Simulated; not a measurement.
# Bi: energies, forces and stress near the listed structure

A set of self-consistent runs on Bi under random distortions, distortions that keep the symmetry, to map its energy surface near the listed cell.

Program: an electronic-structure code. Level of theory: DFT PBEsol, scalar-relativistic, plane waves, PAW. These are calculated values, not measurements.

**1. The structure to begin with**

The structure is monoclinic, space group P2_1/m (No. 11). Conventional cell: a = 4.658 Å, b = 4.526 Å, c = 6.521 Å, α = 90.00°, β = 93.04°, γ = 90.00°. Around Bi (site symmetry m) lie 6 Bi at 3.24 to 3.26 Å.

Cell or atoms stand a little off a more symmetric structure (Pm-3m at a tolerance of 0.3 Å), so results at this geometry aren't those of that ideal crystal.

As a file:

```cif
data_structure
_symmetry_space_group_name_H-M 'P 1'
_symmetry_Int_Tables_number 1
_cell_length_a 4.6584
_cell_length_b 4.5264
_cell_length_c 6.5211
_cell_angle_alpha 90.000
_cell_angle_beta 93.041
_cell_angle_gamma 90.000
_cell_volume 137.31
loop_
_atom_site_label
_atom_site_type_symbol
_atom_site_fract_x
_atom_site_fract_y
_atom_site_fract_z
_atom_site_occupancy
Bi1 Bi 0.75011 0.75000 0.75112 1
Bi2 Bi 0.24989 0.25000 0.24888 1
Bi3 Bi 0.74863 0.75000 0.25127 1
Bi4 Bi 0.25137 0.25000 0.74873 1
```

The structure comes from the Materials Project (structure only).

**2. Random moves and strain, cell strained**

The change: strain xx, yy, zz, yz, xz, xy = +1.5, +1.2, +0.5, +2.3, +2.5, -3.0 %; atoms moved by 0.25 Å root mean square, at most 0.33 Å.

input.yaml reads:

```yaml
crystal:
  lattice:
    - [4.7302914839, -0.1397523655, 0.1171124823]
    - [-0.1357916574, 4.5785778403, 0.1027490208]
    - [-0.1876014523, 0.1582004248, 6.5356797959]
  atoms:
    - { symbol: Bi, position: [0.7912185312, 0.8011180151, 0.7750802419] }
    - { symbol: Bi, position: [0.2667933817, 0.2345130398, 0.2581402319] }
    - { symbol: Bi, position: [0.7168970577, 0.7464961029, 0.2577347306] }
    - { symbol: Bi, position: [0.2250910293, 0.2178728422, 0.7090447957] }
basis:
  ecutwfc: 420
kpoints:
  mp_grid: { grid: [8, 8, 6] }
hamiltonian:
  xc: pbesol
scf:
  occupations: { method: gaussian, width: 0.1 }
output:
  forces: true
  stress: true
  eigenvalues: true
```

The log of the run, shortened:

```text
Warning: RAYON_NUM_THREADS=1 ignored (pool sized by the plan → 1); use --threads N
[...]
Pseudopotentials: kind: paw
Pseudopotential: Bi, paw, valence charge 15, recommended cutoff 420 eV (normal), Bi.paw
Functional definition: PBEsol
[...]
Crystal: 4 atoms, lattice volume = 141.450 Å³
Basis set: ecut = 420 eV, 2763 PW (Γ), exchange–correlation on 64×64×90 points (8 copies of the dense FFT grid, shifted against one another)
Bands: 36, of which v1, the nominal top of the filled ones, is band 30 counted from 1 (29 counted from 0)
Symmetry: 1 space group operations
Space group: P1 (ITA 1), of the structure as read, at distance tolerance 5.2e-5 Å
k-points: 196 of 384 (time reversal used)
[...]
SCF iter   1: F=—  HF=-48967.497181 eV  |F-HF|=—  |Δ(HF+E_count)|=         —  Δρ=2.17e-3  dr2=9.82e-3  ethr=1.77e-3  ⟨swp⟩=6.6  Hψ=28131  notcnv=0
[...]
SCF iter   7: F=-48967.496431 eV  HF=-48967.496431 eV  |F-HF|=9.34e-9  |Δ(HF+E_count)|=   4.08e-8  Δρ=2.76e-6  dr2=2.68e-8  ethr=1.67e-10  ⟨swp⟩=9.6  Hψ=32332  notcnv=0
[...]
SCF converged after 7 iterations
Free energy (F): -48967.496431 eV
[...]
E sigma→0 (E₀):  -48967.493364 eV
Entropy (-TS):   -0.006134 eV (-1.534 meV/atom)
Fermi energy:    9.403272 eV
[...]
--- Forces (eV/Å), atoms counted from 1 ---
  atom   1  Bi    -1.43701262    -1.51871885     0.20522542
  atom   2  Bi     0.16382795    -0.00162299    -0.58013229
  atom   3  Bi    -0.07974648     0.02419743    -0.20804192
  atom   4  Bi     1.35293299     1.49614481     0.58294683
[...]
--- Stress (GPa, compression-positive) ---
        1.111002       5.717867       0.067701
        5.717867       1.073011      -0.234373
        0.067701      -0.234373       0.606641
  P = ⅓ Tr σ = 0.9302 GPa (9.302 kbar)
--- Band table (eV; the first three rows and the last of 196) ---
[...]
```

Wall time 2.5 min (1 thread of an Arm CPU, shared host); peak memory 0.87 GiB.

**3. A change within the space group**

Against the listed cell: strain xx, yy, zz, yz, xz, xy = +1.4, +2.9, +5.3, +0.0, -4.0, +0.0 %; atoms moved by 0.15 Å root mean square, at most 0.15 Å.

input.yaml reads:

```yaml
crystal:
  lattice:
    - [4.7238628751, 0.0, -0.1863364874]
    - [0.0, 4.6554811823, 0.0]
    - [-0.611312306, 0.0, 6.8711807309]
  atoms:
    - { symbol: Bi, position: [0.7205297449, 0.75, 0.760056239] }
    - { symbol: Bi, position: [0.2794702551, 0.25, 0.239943761] }
    - { symbol: Bi, position: [0.7381731628, 0.75, 0.2295134481] }
    - { symbol: Bi, position: [0.2618268372, 0.25, 0.7704865519] }
basis:
  ecutwfc: 420
kpoints:
  mp_grid: { grid: [10, 10, 8] }
hamiltonian:
  xc: pbesol
scf:
  occupations: { method: gaussian, width: 0.1 }
output:
  forces: true
  stress: true
  eigenvalues: true
```

The log of the run, shortened:

```text
Warning: RAYON_NUM_THREADS=1 ignored (pool sized by the plan → 1); use --threads N
[...]
[... 3 set-up lines as earlier in the session ...]
[...]
Crystal: 4 atoms, lattice volume = 150.580 Å³
Basis set: ecut = 420 eV, 2943 PW (Γ), exchange–correlation on 64×64×96 points (8 copies of the dense FFT grid, shifted against one another)
Bands: 36, of which v1, the nominal top of the filled ones, is band 30 counted from 1 (29 counted from 0)
Symmetry: 4 space group operations
Space group: P21/m (ITA 11), of the structure as read, at distance tolerance 5.3e-5 Å
k-points: 252 of 800
[...]
SCF iter   1: F=—  HF=-48967.551436 eV  |F-HF|=—  |Δ(HF+E_count)|=         —  Δρ=2.06e-3  dr2=1.09e-2  ethr=1.77e-3  ⟨swp⟩=6.7  Hψ=39572  notcnv=0
[...]
SCF iter   7: F=-48967.548748 eV  HF=-48967.548748 eV  |F-HF|=2.98e-8  |Δ(HF+E_count)|=   1.35e-8  Δρ=3.24e-6  dr2=6.37e-8  ethr=1.67e-10  ⟨swp⟩=9.2  Hψ=43751  notcnv=0
[...]
SCF converged after 7 iterations
Free energy (F): -48967.548748 eV
[...]
E sigma→0 (E₀):  -48967.541619 eV
Entropy (-TS):   -0.014257 eV (-3.564 meV/atom)
Fermi energy:    8.542078 eV
[...]
--- Forces (eV/Å), atoms counted from 1 ---
  atom   1  Bi     0.00707952     0.00000000     0.03540998
  atom   2  Bi    -0.00707952    -0.00000000    -0.03540998
  atom   3  Bi     0.04747211     0.00000000    -0.02363934
  atom   4  Bi    -0.04747211    -0.00000000     0.02363934
[...]
--- Stress (GPa, compression-positive) ---
       -3.236959      -0.000000       0.774973
       -0.000000      -3.198388      -0.000000
        0.774973      -0.000000      -4.833574
  P = ⅓ Tr σ = -3.7563 GPa (-37.563 kbar)
--- Band table (eV; the first three rows and the last of 252) ---
[...]
```

It took 2.1 min on 1 thread of an Arm CPU, shared host; peak memory 1.1 GiB.

**4. Results**

```
step                                    case  energy (meV/atom)  pressure (GPa)  largest force (eV/Å)  gap on the mesh (eV)
   2  random moves and strain, cell strained               +0.0             0.9                  2.10                  0.00
   3         a change within the space group             -12.1*            -3.8                  0.05                  0.00
```

Energies are counted from step 2, with the smearing taken to zero; a star marks another k mesh, which can shift energies by itself, so starred rows don't rank against the others. A gap of 0.00 means none on the mesh at this level.

What this shows: Among the distorted cells of the listed formula and level the largest force, 2.10 eV/Å, comes in step 2, shared by 2 atoms. The distorted cells of the listed formula and level show no gap on the mesh. Spin-orbit coupling is left out for Bi.
